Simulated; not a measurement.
# Molecular dynamics of Ti4Al12SiF2

input.yaml

```yaml
accuracy: low
crystal:
  lattice:
    - [5.594164, 0.0, 0.0]
    - [0.0, 7.911342, 0.0]
    - [0.0, 0.0, 17.195623]
  atoms:
    - { symbol: Ti, position: [0.0, 0.0, 0.0581543] }
    - { symbol: Al, position: [0.5, 0.0, 0.0581543] }
    - { symbol: Al, position: [0.25, 0.25, 0.1394856] }
    - { symbol: Al, position: [0.75, 0.25, 0.1394856] }
    - { symbol: Ti, position: [0.5, 0.0, 0.2208168] }
    - { symbol: Al, position: [0.0, 0.0, 0.2208168] }
    - { symbol: Al, position: [0.75, 0.25, 0.302148] }
    - { symbol: Al, position: [0.25, 0.25, 0.302148] }
    - { symbol: Ti, position: [0.0, 0.5, 0.0581543] }
    - { symbol: Al, position: [0.5, 0.5, 0.0581543] }
    - { symbol: Al, position: [0.25, 0.75, 0.1394856] }
    - { symbol: Al, position: [0.75, 0.75, 0.1394856] }
    - { symbol: Ti, position: [0.5, 0.5, 0.2208168] }
    - { symbol: Al, position: [0.0, 0.5, 0.2208168] }
    - { symbol: Al, position: [0.75, 0.75, 0.302148] }
    - { symbol: Al, position: [0.25, 0.75, 0.302148] }
    - { symbol: Si, position: [-0.0013789, 0.5059761, 0.4737277] }
    - { symbol: F, position: [0.1684372, 0.3990554, 0.5292069] }
    - { symbol: F, position: [-0.171195, 0.6128968, 0.5292069] }
basis:
  ecutwfc: 420.0
kpoints:
  mp_grid: { grid: [2, 2, 1] }
hamiltonian:
  xc: pbe
  pseudopotentials: { kind: paw, paw: { folder: soft_1 } }
scf:
  occupations: { method: fermi_dirac, width: 0.15 }
  lower_state_search: "off"
md:
  timestep: 2
  n_steps: 180
  ensemble: nve
  initial_velocities: zero
  seed: 973467
  initial_site_velocities:
    - { site: 16, velocity: [0.018482, 0.0, -0.05078] }
    - { site: 17, velocity: [0.018482, 0.0, -0.05078] }
    - { site: 18, velocity: [0.018482, 0.0, -0.05078] }
  constraints: [{ sites: [0, 1, 8, 9] }]
```

Launched with:

```bash
$ dft run input.yaml --threads 1 --pin off --max-ram 3072MiB --backend cpu --events-out ev --progress --plain --runs-dir out
```

It starts from an unrelaxed structure (largest force component 1.96 eV/Å).

Output, in part (step lines):

```
md step     0: t =     0.00 fs  T =  5157.6 K  F+E_penalty+E_count = -18699.66758559 eV  E_kin = 10.000049 eV  conserved = -18689.66753658 eV  (12 SCF iters)
md step     1: t =     2.00 fs  T =  5182.3 K  F+E_penalty+E_count = -18699.71554266 eV  E_kin = 10.047940 eV  conserved = -18689.66760247 eV  (8 SCF iters)
md step     2: t =     4.00 fs  T =  5215.2 K  F+E_penalty+E_count = -18699.77961193 eV  E_kin = 10.111745 eV  conserved = -18689.66786657 eV  (8 SCF iters)
md step     3: t =     6.00 fs  T =  5254.3 K  F+E_penalty+E_count = -18699.85580290 eV  E_kin = 10.187566 eV  conserved = -18689.66823662 eV  (8 SCF iters)
md step     4: t =     8.00 fs  T =  5296.8 K  F+E_penalty+E_count = -18699.93853282 eV  E_kin = 10.269925 eV  conserved = -18689.66860808 eV  (8 SCF iters)
md step     5: t =    10.00 fs  T =  5339.8 K  F+E_penalty+E_count = -18700.02227187 eV  E_kin = 10.353356 eV  conserved = -18689.66891583 eV  (6 SCF iters)
md step     6: t =    12.00 fs  T =  5381.1 K  F+E_penalty+E_count = -18700.10260709 eV  E_kin = 10.433453 eV  conserved = -18689.66915369 eV  (6 SCF iters)
md step     7: t =    14.00 fs  T =  5419.1 K  F+E_penalty+E_count = -18700.17641800 eV  E_kin = 10.507054 eV  conserved = -18689.66936350 eV  (6 SCF iters)
[... lines left out ...]
md step   179: t =   358.00 fs  T =  2138.1 K  F+E_penalty+E_count = -18693.81576136 eV  E_kin = 4.145552 eV  conserved = -18689.67020909 eV  (5 SCF iters)
md step   180: t =   360.00 fs  T =  2091.2 K  F+E_penalty+E_count = -18693.72495489 eV  E_kin = 4.054632 eV  conserved = -18689.67032319 eV  (8 SCF iters)
```

The steps, from the saved trajectory:

```csv
time (fs),T (K),potential energy less start (eV),conserved less start (meV/atom)
0.0,5158,0.000,0.00
12.0,5381,-0.435,-0.09
24.0,5507,-0.680,-0.21
36.0,4975,0.348,-0.35
48.0,3861,2.515,0.03
60.0,3567,3.073,-0.62
72.0,2195,5.743,-0.05
84.0,1804,6.500,-0.12
96.0,2551,5.045,-0.41
108.0,2608,4.938,-0.29
120.0,2868,4.433,-0.33
132.0,3339,3.520,-0.29
144.0,3591,3.031,-0.31
156.0,3492,3.228,-0.05
168.0,3580,3.053,-0.35
180.0,3365,3.472,-0.13
192.0,3409,3.387,-0.20
204.0,3449,3.307,-0.31
216.0,2956,4.270,0.05
228.0,2698,4.765,-0.23
240.0,2165,5.800,-0.12
252.0,1781,6.546,-0.08
264.0,1748,6.610,-0.08
276.0,1790,6.527,-0.15
288.0,2105,5.910,-0.45
300.0,1946,6.225,-0.08
312.0,1911,6.294,-0.09
324.0,2210,5.711,-0.25
336.0,2271,5.601,0.18
348.0,2438,5.269,-0.24
360.0,2091,5.943,-0.15
```

All steps were run. The conserved energy stayed within 0.68 meV per atom of its start (net change -0.15 meV per atom), so the integration is sound. A run of 0.36 ps of so small a system gives no equilibrium averages. Limits of this set-up: coarse k mesh, thin slab, slab without dipole correction, low accuracy level.

Mean squared displacements from the first frame to the last: Ti 0.55 Å², Al 1.60 Å², Si 0.33 Å², F 7.61 Å².

Last frame:

```xyz
19
Lattice="5.5942 0.0000 0.0000 0.0000 7.9113 0.0000 0.0000 0.0000 17.1956" Properties=species:S:1:pos:R:3
Ti 0.000 0.000 1.000
Al 2.797 0.000 1.000
Al 1.424 1.940 3.019
Al 4.261 1.697 2.571
Ti 3.344 -0.030 4.922
Al 0.713 -0.008 4.654
Al 4.790 0.422 7.551
Al 1.809 0.858 7.130
Ti 0.000 3.956 1.000
Al 2.797 3.956 1.000
Al 1.211 6.191 2.484
Al 4.127 5.923 2.580
Ti 2.800 4.380 4.477
Al 0.246 3.706 4.473
Al 4.617 5.609 6.043
Al 1.676 6.191 6.642
Si 0.129 4.368 7.724
F 3.687 0.933 8.823
F 0.595 4.833 9.601
```

The run took 34 min on 1 thread of Arm Neoverse V1 (shared host), peak memory 0.99 GiB.
